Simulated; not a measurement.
## Molecular dynamics of Li3ZnP2S8, charge -1

input.yaml

```yaml
accuracy: low
crystal:
  lattice:
    - [5.784305, 0.0, 0.0]
    - [2.877986, 5.536203, 0.0]
    - [2.816396, 0.559528, 9.784763]
  atoms:
    - { symbol: Li, position: [0.5969941, 0.5055678, 0.54455149] }
    - { symbol: Li, position: [0.98582865, 0.02174339, 1.01308264] }
    - { symbol: Li, position: [0.28157079, 1.24638787, 0.29798911] }
    - { symbol: Zn, position: [0.84294989, 0.7576733, 0.74015927] }
    - { symbol: P, position: [0.18563209, 0.12218116, 0.6639395] }
    - { symbol: P, position: [0.72062216, 0.6325729, 0.12934312] }
    - { symbol: S, position: [0.35569251, 0.93103037, 0.17061837] }
    - { symbol: S, position: [0.8575184, 0.36327977, 0.74853558] }
    - { symbol: S, position: [0.43358217, -0.06537677, 0.81681543] }
    - { symbol: S, position: [0.84600677, 0.58815498, 0.31307935] }
    - { symbol: S, position: [0.5084605, 0.13741703, 0.51016177] }
    - { symbol: S, position: [1.05470243, 0.64227084, 0.95567351] }
    - { symbol: S, position: [0.13313337, 0.86740289, 0.58902451] }
    - { symbol: S, position: [0.62446853, 0.35526756, 0.11926965] }
total_charge: -1
basis:
  ecutwfc: 420.0
kpoints:
  mp_grid: { grid: [2, 2, 1] }
hamiltonian:
  xc: pbe
  dispersion: d3bj
scf:
  occupations: { method: fermi_dirac, width: 0.05 }
  lower_state_search: "off"
md:
  timestep: 1
  n_steps: 400
  ensemble: nvt_nose_hoover
  temperature: 1560.0
  initial_velocities: maxwell_boltzmann
  seed: 474
  nose_hoover: { tau: 100.0, chain_length: 1 }
```

Launched with:

```bash
$ dft run input.yaml --threads 1 --pin off --max-ram 3072MiB --backend cpu --events-out ev --progress --plain --runs-dir out
```

It goes on from the last frame of an earlier run, with new velocities.

Output, in part (step lines):

```
md step     0: t =     0.00 fs  T =  1560.0 K  F+E_penalty+E_count = -12668.00911958 eV  E_kin = 2.621393 eV  conserved = -12665.38772681 eV  (11 SCF iters)
md step     1: t =     1.00 fs  T =  1525.6 K  F+E_penalty+E_count = -12667.95096280 eV  E_kin = 2.563538 eV  conserved = -12665.38742652 eV  (8 SCF iters)
md step     2: t =     2.00 fs  T =  1500.5 K  F+E_penalty+E_count = -12667.90852463 eV  E_kin = 2.521357 eV  conserved = -12665.38718143 eV  (8 SCF iters)
md step     3: t =     3.00 fs  T =  1487.0 K  F+E_penalty+E_count = -12667.88571161 eV  E_kin = 2.498724 eV  conserved = -12665.38703187 eV  (8 SCF iters)
md step     4: t =     4.00 fs  T =  1486.6 K  F+E_penalty+E_count = -12667.88490408 eV  E_kin = 2.497995 eV  conserved = -12665.38700687 eV  (8 SCF iters)
md step     5: t =     5.00 fs  T =  1499.4 K  F+E_penalty+E_count = -12667.90652127 eV  E_kin = 2.519580 eV  conserved = -12665.38711624 eV  (3 SCF iters)
md step     6: t =     6.00 fs  T =  1524.5 K  F+E_penalty+E_count = -12667.94887291 eV  E_kin = 2.561796 eV  conserved = -12665.38734853 eV  (3 SCF iters)
md step     7: t =     7.00 fs  T =  1559.8 K  F+E_penalty+E_count = -12668.00834152 eV  E_kin = 2.621051 eV  conserved = -12665.38767239 eV  (3 SCF iters)
[... lines left out ...]
md step   400: t =   400.00 fs  T =  1352.1 K  F+E_penalty+E_count = -12665.52693084 eV  E_kin = 2.272017 eV  conserved = -12665.38637852 eV  (8 SCF iters)
```

The steps, from the saved trajectory:

```csv
time (fs),T (K),potential energy less start (eV),conserved less start (meV/atom)
0.0,1560,0.000,0.00
13.0,1803,-0.410,-0.12
26.0,1537,0.029,0.00
39.0,1381,0.283,-0.03
52.0,1303,0.415,-0.03
65.0,1247,0.523,0.00
78.0,1524,0.085,-0.04
91.0,1512,0.140,-0.09
104.0,1316,0.504,-0.03
117.0,1449,0.328,0.00
130.0,1653,0.038,-0.12
143.0,1405,0.509,-0.01
156.0,1395,0.584,-0.04
169.0,1057,1.209,0.03
182.0,1365,0.767,-0.03
195.0,1318,0.947,-0.04
208.0,1693,0.421,-0.11
221.0,1675,0.592,0.01
234.0,1490,1.016,-0.02
247.0,1276,1.481,0.04
260.0,1553,1.130,-0.02
273.0,1602,1.187,0.02
286.0,1669,1.210,0.02
299.0,1866,1.017,0.00
312.0,1634,1.535,0.04
325.0,1713,1.506,0.02
338.0,1947,1.226,0.04
351.0,1827,1.517,0.04
364.0,1677,1.836,0.09
377.0,2020,1.314,0.03
390.0,1774,1.762,-0.01
```

The run went to its last step. The conserved energy stayed within 0.14 meV per atom of its start (net change 0.096 meV per atom), so the integration is sound. A run of 0.4 ps of so small a system gives no equilibrium averages. Limits of this set-up: coarse k mesh, low accuracy level, charged cell in a uniform background, uncorrected.

Mean squared displacements from the first frame to the last, about the centre of mass: Li 0.80 Å², Zn 0.21 Å², P 0.26 Å², S 0.89 Å².

Last frame:

```xyz
14
Lattice="5.7843 0.0000 0.0000 2.8780 5.5362 0.0000 2.8164 0.5595 9.7848" Properties=species:S:1:pos:R:3
Li 6.083 3.152 4.309
Li 9.174 1.287 9.915
Li 6.393 7.155 2.261
Zn 8.709 4.454 7.240
P 3.337 1.250 6.234
P 6.892 3.486 1.602
S 5.434 4.743 1.816
S 7.680 2.283 6.853
S 3.687 0.087 7.815
S 8.273 3.975 2.917
S 4.689 1.966 4.986
S 10.030 3.593 9.368
S 4.909 5.179 5.568
S 6.234 1.729 2.296
```

Run time: 14 min on 1 thread of Arm Neoverse V2 (shared host), peak memory 0.58 GiB.
